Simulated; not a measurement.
# Cl on a InSb(111) slab cut from the F-43m phase: a line through a two-coordinate scan, part 2 of 4

One line of a two-coordinate grid on Cl on a InSb(111) slab cut from the F-43m phase (4 atoms of substrate and one adsorbate in a 1 × 1 cell): position of Cl5 along the second surface vector, from above In4 is varied, at position of Cl5 along the first surface vector, from above In4 = 0.000.

DFT PBE+D3(BJ), scalar-relativistic, plane waves, PAW. The steps go on from the part before.

## 5. Grid point (0/9, 4/9) of the map's two axes

File input.yaml:

```yaml
crystal:
  lattice:
    - [4.6293886023, 0.0, 0.0]
    - [-2.3146943012, 4.0091681336, 0.0]
    - [0.0, 0.0, 22.0151773295]
  atoms:
    - { symbol: Sb, position: [0.0, 0.0, 0.1816928358] }
    - { symbol: In, position: [0.3333333333, 0.6666666667, 0.2246164052] }
    - { symbol: Sb, position: [0.3333333333, 0.6666666667, 0.3609342971] }
    - { symbol: In, position: [0.6666666667, 0.3333333333, 0.3958713209] }
    - { symbol: Cl, position: [0.6666666667, 0.7777777778, 0.5094293433] }
basis:
  ecutwfc: 420
kpoints:
  mp_grid: { grid: [6, 6, 1] }
hamiltonian:
  xc: pbe
  pseudopotentials: { kind: paw, paw: { folder: soft_1 } }
  dispersion: d3bj
scf:
  occupations: { method: gaussian, width: 0.1 }
output:
  forces: true
  eigenvalues: true
  write_density: true
  write_potential: true
  elf: true
  volumetric_format: npy
efield:
  axis: 3
  dipole_correction: true
  ramp_width: 0.04
```

Launch:

```bash
> dft run input.yaml --threads 1 --pin off --max-ram 3072MiB --backend cpu --events-out ev --progress --plain --runs-dir out
```

The program printed:

```text
Warning: RAYON_NUM_THREADS=1 ignored (pool sized by the plan → 1); use --threads N
Engine: dft, aarch64-unknown-linux-gnu
Pseudopotentials: kind: paw
Pseudopotential: Sb, paw, valence charge 15, recommended cutoff 420 eV (normal), <dir>
Pseudopotential: In, paw, valence charge 13, recommended cutoff 420 eV (normal), <dir>
Pseudopotential: Cl, paw, valence charge 7, recommended cutoff 420 eV (normal), <dir>
Functional definition: PBE
  parameter kappa = 0.804
  parameter beta = 0.06672455060314922
  exchange = pbe_x(kappa = kappa, mu = beta*pi^2/3)
  correlation = pbe_c(beta = beta)
Crystal: 5 atoms, lattice volume = 408.602 Å³
Basis set: ecut = 420 eV, 8023 PW (Γ), exchange–correlation on 64×64×300 points (8 copies of the dense FFT grid, shifted against one another)
Bands: 38, of which v1, the nominal top of the filled ones, is band 32 counted from 1 (31 counted from 0)
Symmetry: 1 space group operations
Space group: P1 (ITA 1), of the structure as read, at distance tolerance 7.4e-5 Å
k-points: 20 of 36 (time reversal used)
Non-local potential: Sb, projectors of the file, l = 0: 2, l = 1: 2, l = 2: 2, l = 3: 1
Non-local potential: In, projectors of the file, l = 0: 2, l = 1: 2, l = 2: 2, l = 3: 1
Non-local potential: Cl, projectors of the file, l = 0: 2, l = 1: 2, l = 2: 1
PAW form: soft (Blöchl's): semilocal exchange-correlation on the pseudo side does not see the compensation charge
PAW one-centre angular grid: Sb, 590 points (default); XC on 64 Gauss nodes
PAW one-centre angular grid: In, 590 points (default); XC on 64 Gauss nodes
PAW one-centre angular grid: Cl, 110 points (default); XC on 64 Gauss nodes
Initial density: superposition of atomic densities (neutral atoms: chi_scale 0, normalization atom)
Initial wavefunctions: pseudopotential atomic-orbital guess
Functional: x = pbe(κ = 0.804, μ = 0.2195149727645171), c = pbe(β = 0.06672455060314922)
SCF iter   1: F=—  HF=-25246.426945 eV  |F-HF|=—  |Δ(HF+E_count)|=         —  Δρ=1.79e-2  dr2=6.14e0  ethr=3.10e-3  p=0.000 e·Å  D=6.49e-8 V/Å  ΔV_dip=-0.00 eV  dr2_dipole=2.15e0  V_vac-E_F(+/−)=5.92/5.92 eV  ⟨swp⟩=7.8  Hψ=3604  notcnv=0
efield: sawtooth ramp at fractional position 0.8256 (placed from the atoms, in the widest stretch of the axis that holds none; the zero of the levels goes with the place), width 0.0400; the density the first Hamiltonian is built on has a dipole p = 0.000 e·Å; the dipole correction subtracts the counter field D = 6.49e-8 V/Å, which shifts the + side's vacuum level by -0.00 eV against the − side's; the planar-averaged density in the ramp window peaks in size at 3.9e-7 e/Å³
preconditioner: auto → LDOS  [metal: Δε(μ)=0.016 eV  Ē_g=12.086 eV  σ=0.100 eV  W_gap=0.09  n_scr=68 (ndim 8)  ℏωp=12.0 eV  f_vac=0.540  D(μ)=9.48/eV (n_scr^D=68)  β→1.0]
SCF iter   2: F=—  HF=-25245.219691 eV  |F-HF|=—  |Δ(HF+E_count)|=    1.21e0  Δρ=9.90e-3  dr2=4.18e-1  ethr=3.10e-3  p=-0.230 e·Å  D=-1.02e-1 V/Å  ΔV_dip=2.24 eV  dr2_dipole=9.67e-4  V_vac-E_F(+/−)=7.75/5.51 eV  ⟨swp⟩=3.2  Hψ=1535  notcnv=0  defer=37
SCF iter   3: F=—  HF=-25245.185546 eV  |F-HF|=—  |Δ(HF+E_count)|=   3.41e-2  Δρ=5.34e-3  dr2=4.31e-1  ethr=6.63e-4  p=-0.236 e·Å  D=-1.04e-1 V/Å  ΔV_dip=2.30 eV  dr2_dipole=1.52e-1  V_vac-E_F(+/−)=7.66/5.37 eV  ⟨swp⟩=3.0  Hψ=1524  notcnv=0  defer=37
SCF iter   4: F=—  HF=-25245.124961 eV  |F-HF|=—  |Δ(HF+E_count)|=   6.06e-2  Δρ=1.52e-3  dr2=3.74e-2  ethr=6.63e-4  p=-0.291 e·Å  D=-1.29e-1 V/Å  ΔV_dip=2.84 eV  dr2_dipole=1.19e-2  V_vac-E_F(+/−)=8.00/5.16 eV  ⟨swp⟩=2.0  Hψ=868  notcnv=0  defer=37
SCF iter   5: F=—  HF=-25245.123474 eV  |F-HF|=—  |Δ(HF+E_count)|=   1.49e-3  Δρ=8.19e-4  dr2=1.57e-2  ethr=5.94e-5  p=-0.296 e·Å  D=-1.31e-1 V/Å  ΔV_dip=2.89 eV  dr2_dipole=5.23e-3  V_vac-E_F(+/−)=8.00/5.11 eV  ⟨swp⟩=1.0  Hψ=920  notcnv=0  defer=37
SCF iter   6: F=—  HF=-25245.123103 eV  |F-HF|=—  |Δ(HF+E_count)|=   3.72e-4  Δρ=4.73e-4  dr2=2.45e-3  ethr=2.49e-5  p=-0.301 e·Å  D=-1.33e-1 V/Å  ΔV_dip=2.94 eV  dr2_dipole=3.35e-4  V_vac-E_F(+/−)=7.99/5.05 eV  ⟨swp⟩=1.0  Hψ=723  notcnv=0  defer=37
SCF iter   7: F=—  HF=-25245.122700 eV  |F-HF|=—  |Δ(HF+E_count)|=   4.02e-4  Δρ=1.65e-4  dr2=7.55e-4  ethr=3.88e-6  p=-0.305 e·Å  D=-1.35e-1 V/Å  ΔV_dip=2.97 eV  dr2_dipole=1.97e-4  V_vac-E_F(+/−)=8.00/5.02 eV  ⟨swp⟩=2.0  Hψ=955  notcnv=0  defer=37
SCF iter   8: F=—  HF=-25245.122661 eV  |F-HF|=—  |Δ(HF+E_count)|=   3.88e-5  Δρ=1.19e-4  dr2=2.47e-4  ethr=1.20e-6  p=-0.305 e·Å  D=-1.35e-1 V/Å  ΔV_dip=2.98 eV  dr2_dipole=2.33e-5  V_vac-E_F(+/−)=7.99/5.02 eV  ⟨swp⟩=1.6  Hψ=754  notcnv=0  defer=37
SCF iter   9: F=—  HF=-25245.122634 eV  |F-HF|=—  |Δ(HF+E_count)|=   2.77e-5  Δρ=3.94e-5  dr2=2.53e-5  ethr=3.91e-7  p=-0.305 e·Å  D=-1.35e-1 V/Å  ΔV_dip=2.98 eV  dr2_dipole=5.16e-6  V_vac-E_F(+/−)=8.00/5.02 eV  ⟨swp⟩=2.4  Hψ=998  notcnv=0  defer=37
SCF iter  10: F=—  HF=-25245.122680 eV  |F-HF|=—  |Δ(HF+E_count)|=   4.68e-5  Δρ=1.27e-5  dr2=2.87e-6  ethr=4.02e-8  p=-0.305 e·Å  D=-1.35e-1 V/Å  ΔV_dip=2.97 eV  dr2_dipole=1.05e-6  V_vac-E_F(+/−)=7.99/5.02 eV  ⟨swp⟩=2.4  Hψ=1133  notcnv=0  defer=37
SCF iter  11: F=—  HF=-25245.122681 eV  |F-HF|=—  |Δ(HF+E_count)|=   1.10e-7  Δρ=6.06e-6  dr2=2.76e-7  ethr=4.56e-9  p=-0.305 e·Å  D=-1.35e-1 V/Å  ΔV_dip=2.97 eV  dr2_dipole=1.75e-9  V_vac-E_F(+/−)=7.99/5.02 eV  ⟨swp⟩=2.1  Hψ=1114  notcnv=0  defer=37
SCF iter  12: F=-25245.122681 eV  HF=-25245.122681 eV  |F-HF|=9.13e-9  |Δ(HF+E_count)|=   6.21e-8  Δρ=1.88e-6  dr2=2.76e-8  ethr=1.59e-10  p=-0.305 e·Å  D=-1.35e-1 V/Å  ΔV_dip=2.97 eV  dr2_dipole=3.63e-10  V_vac-E_F(+/−)=7.99/5.02 eV  ⟨swp⟩=20.2  Hψ=6844  notcnv=0
SCF 1 converged in 12 iterations: F = -25245.122681 eV  dr2 = 2.76e-8
WARN: The output density's exchange-correlation potential varies sharply where the density is thin. Do not read a vacuum level from v_tot or v_xc, or from such a field of the output density. On a cell that repeats whose density bears no net charge and no dipole along the vacuum's axis use v_es (v_loc + v_h of the components); under efield.dipole_correction with no amplitude use v_es + v_field, which holds any external_charges[].barrier, or the levels of the report's work_function block, which leave it out; under a non-zero efield.amplitude the vacuum is tilted and has no level; on a cell that repeats and bears such a dipole with no correction it is tilted too, and efield.dipole_correction with no amplitude gives each side of its ramp a level where efield: is served; in a cell that repeats whose density bears a net charge (total_charge, or a fill off its count) it is curved and has none; of a slab under crystal.periodic whose density bears no net charge use v_es, which has a level on each side, short of where the two are joined; of another it falls or rises all the way out and has none; of a slab beside external_charges read slab_vacuum_level instead, which it has where they leave it neutral. The grid or the basis barely resolves most such structure, and the values can differ between equally converged runs; as a rule a tighter scf.convergence.dr2_threshold does not remove it. Where the density itself ripples (under the LDA too) a higher basis.ecutwfc lessens it. The files hold the spikes' plane waves up to the density's cutoff. Files: v_tot_of_output_density and the like, and their columns of v_z.tsv (output.write_potential); v_xc_of_output_density and the like, and their columns of v_comp_z.tsv (output.write_potential_components). Measured: with its Gaussian average of σ = 0.25 Å subtracted twice, the exchange-correlation potential is over 0.1 eV at 162 of the grid points where the equally averaged density (valence and model cores) is under 1e-3 e/Å³, and 0.406 eV at the most among them, at an averaged density of 9.6e-4 e/Å³. The input density's (outcome.potential() and, of a run that writes arrays, v_tot and v_xc) is over 0.1 eV, so measured, at 166 points of its own thin density, 0.405 eV at the most. See output.write_potential in the manual, Limitations
SCF converged after 12 iterations
Free energy (F): -25245.122681 eV
Harris-Foulkes:  -25245.122681 eV  (|F-HF|=9.13e-9)
Internal energy: -25245.093293 eV  (E = F + TS)
E sigma→0 (E₀):  -25245.107987 eV
Entropy (-TS):   -0.029387 eV (-5.877 meV/atom)
Fermi energy:    -1.564770 eV
Dipole field:    D = -0.134887 V/Å  (p = -0.304586 e·Å, saw-weighted, corrected)
Work function:   Φ+ = 7.9947 eV   Φ− = 5.0251 eV
Levels:          The Fermi level and band energies are counted from a zero that moves with the ramp; work functions are not
--- Per-component energies (eV) ---
  E_band       = -1040.735491
  E_kinetic    = 908.943207
  E_local      = -33600.772470  (includes V_loc(G=0)·N_el)
  E_nonlocal   = 1465.623075
  E_hartree    = 15967.784466
  E_xc         = -586.418614
  E_vxc        = -470.433249  (∫ρ·V_xc dr)
  E_paw        = -18166.183751  (= ΣΔE_a)
  E_vpaw       = -1273.793011  (= ΣTr[D̂ρ^β])
  E_aug_tail   = 0.000661  (compensation charges beyond the density's cutoff)
  E_efield     = 0.020542  (sawtooth field / dipole correction)
  E_vefield    = -5.893890  (∫n·V_field dr)
  E_ewald      = 8766.957102
  E_disp       = -1.047511  (pairwise vdW)
  E_smearing   = -0.029387  (= −TS)
  E_closure    = 0.000000  (closes the sum)
  Σ components = -25245.122681   (vs F -25245.122681, Δ=0.00e0)
--- Forces (eV/Å), atoms counted from 1 ---
  atom   1  Sb     0.00217486     0.00053635     0.04695633
  atom   2  In    -0.00246802     0.00281684     0.29821978
  atom   3  Sb    -0.07171529     0.01626174    -0.28093609
  atom   4  In    -0.03082060     0.26734529     1.40464101
  atom   5  Cl     0.10283396    -0.28696740    -1.46888562
  max |Σ_I F_I| component: 7.18e-6 eV/Å
--- Band table (eV; the first three rows and the last of 20) ---
  k-point 0: bands = ["-30.1407", "-30.1369", "-30.1240", "-30.1077", "-30.0953", "-29.6402", "-29.6303", "-29.6283", "-29.6221", "-29.6132", "-16.0257", "-16.0191", "-16.0013", "-15.9470", "-15.9373", "-15.6344", "-15.6015", "-15.5981", "-15.5408", "-15.5388", "-14.1411", "-11.5036", "-10.7360", "-5.3395", "-3.2778", "-2.3363", "-2.2488", "-1.9038", "-1.8292", "-1.7905", "-1.3973", "-1.3789", "-0.7996", "-0.5396", "1.7725", "2.2583", "2.3231", "2.6180"]
  k-point 1: bands = ["-30.1405", "-30.1370", "-30.1239", "-30.1076", "-30.0953", "-29.6401", "-29.6302", "-29.6281", "-29.6220", "-29.6132", "-16.0345", "-16.0134", "-15.9955", "-15.9494", "-15.9361", "-15.6353", "-15.6028", "-15.5952", "-15.5423", "-15.5373", "-14.1269", "-11.3046", "-10.5434", "-5.4557", "-4.1421", "-3.2938", "-2.6614", "-2.3629", "-2.1218", "-1.9085", "-1.7445", "-1.4377", "0.0713", "0.5628", "1.5597", "2.5154", "2.6276", "2.8470"]
  k-point 2: bands = ["-30.1403", "-30.1372", "-30.1238", "-30.1073", "-30.0952", "-29.6401", "-29.6300", "-29.6277", "-29.6218", "-29.6130", "-16.0509", "-16.0037", "-15.9869", "-15.9528", "-15.9317", "-15.6442", "-15.6009", "-15.5886", "-15.5456", "-15.5323", "-14.0985", "-10.7920", "-10.0643", "-6.2947", "-5.7076", "-3.7134", "-3.0852", "-2.6009", "-2.3625", "-2.2066", "-1.9941", "-1.5050", "-0.0446", "0.4937", "1.4216", "2.2671", "3.6153", "3.6869"]
  k-point 19: bands = ["-30.1413", "-30.1364", "-30.1235", "-30.1071", "-30.0952", "-29.6407", "-29.6293", "-29.6274", "-29.6215", "-29.6133", "-16.0712", "-15.9868", "-15.9776", "-15.9535", "-15.9350", "-15.6518", "-15.5979", "-15.5850", "-15.5458", "-15.5303", "-14.0822", "-10.4267", "-9.7524", "-6.8809", "-6.5061", "-3.5228", "-3.2495", "-2.7825", "-2.5267", "-2.1807", "-1.9925", "-1.8166", "-0.0946", "0.3642", "1.2246", "1.8349", "3.8021", "4.4516"]
```

Wall time 44 s (1 thread of Arm Neoverse V1, shared host); peak memory 0.6 GiB.

Read from this run: work function 7.99 eV (top face), 5.03 eV (bottom face); dipole along +c -0.305 e·Å per cell.

Plane-averaged electrostatic potential energy of an electron across the slab, counted from the Fermi level:

(z (Å), V (eV)): (0.00, 5.02), (0.29, 5.02), (0.59, 5.02), (1.17, 5.00), (1.47, 4.98), (1.76, 4.92), (2.05, 4.80), (2.35, 4.54), (2.64, 3.98), (3.23, 0.19), (3.52, -2.79), (3.82, -5.00), (4.11, -6.92), (4.40, -8.28), (4.99, -5.44), (5.28, -3.39), (5.58, -0.88), (5.87, 1.77), (6.16, 3.12), (6.46, 3.38), (7.04, 0.82), (7.34, -2.40), (7.63, -5.21), (7.93, -7.83), (8.22, -9.61), (8.81, -6.73), (9.10, -3.75), (9.39, -0.59), (9.69, 2.51), (9.98, 4.26), (10.57, 3.89), (10.86, 2.28), (11.15, 1.68), (11.45, 2.27), (11.74, 4.08), (12.03, 6.45), (12.62, 7.79), (12.92, 7.92), (13.21, 7.97), (13.50, 7.98), (13.80, 7.99), (14.38, 7.99), (14.68, 7.99), (14.97, 7.99), (15.26, 7.99), (15.56, 7.99), (15.85, 7.99), (16.44, 7.99), (16.73, 7.99), (17.03, 7.99)

Density in a lattice plane of the grid's cell (edges 4.63 and 22.02 Å, at 0.667 of the third edge), which holds In and Sb.

Values in e/Å³, 12 rows by 6 columns:
```
0.00 0.00 0.00 0.00 0.00 0.00
0.00 0.00 0.00 0.00 0.00 0.00
0.00 0.00 0.00 0.00 0.00 0.00
0.00 0.00 0.00 0.00 0.00 0.00
0.00 0.00 0.01 0.02 0.03 0.01
0.02 0.01 0.12 1.33 1.66 0.31
0.09 0.15 0.24 0.15 0.10 0.10
0.10 0.53 3.60 0.54 0.10 0.04
0.08 0.57 4.19 0.57 0.08 0.05
0.13 0.12 0.17 0.12 0.12 0.17
0.00 0.00 0.00 0.00 0.00 0.01
0.00 0.00 0.00 0.00 0.00 0.00
```
Columns run along the first of these edges and rows up along the second, over one cell in 6 and 12 even steps from the bottom left corner. Atoms in the plane (fractional): In at (0.33, 0.22), Sb at (0.33, 0.36).

ELF in the same plane.

Ten even steps from '0' (0.00) to '9' (0.87):
```
000000
000000
000000
000000
000000
000000
000000
000110
005996
107999
000342
553542
630362
166610
321232
621265
522256
200013
000000
000000
```
Columns run along the first of these edges and rows up along the second, over one cell in 6 and 20 even steps from the bottom left corner. Atoms in the plane (fractional): In at (0.33, 0.22), Sb at (0.33, 0.36).

Both are smooth fields of the valence electrons: close to the nuclei they are not physical.

The highest ELF values outside the cores: 0.90 beside Cl, off the lines to its neighbours, 0.8 Å from Cl; 0.79 beside Sb, off the lines to its neighbours, 1.6 Å from Sb; 0.67 on the Sb–In line, 1.3 Å from Sb.

(Part 2 of 4 ends here.)
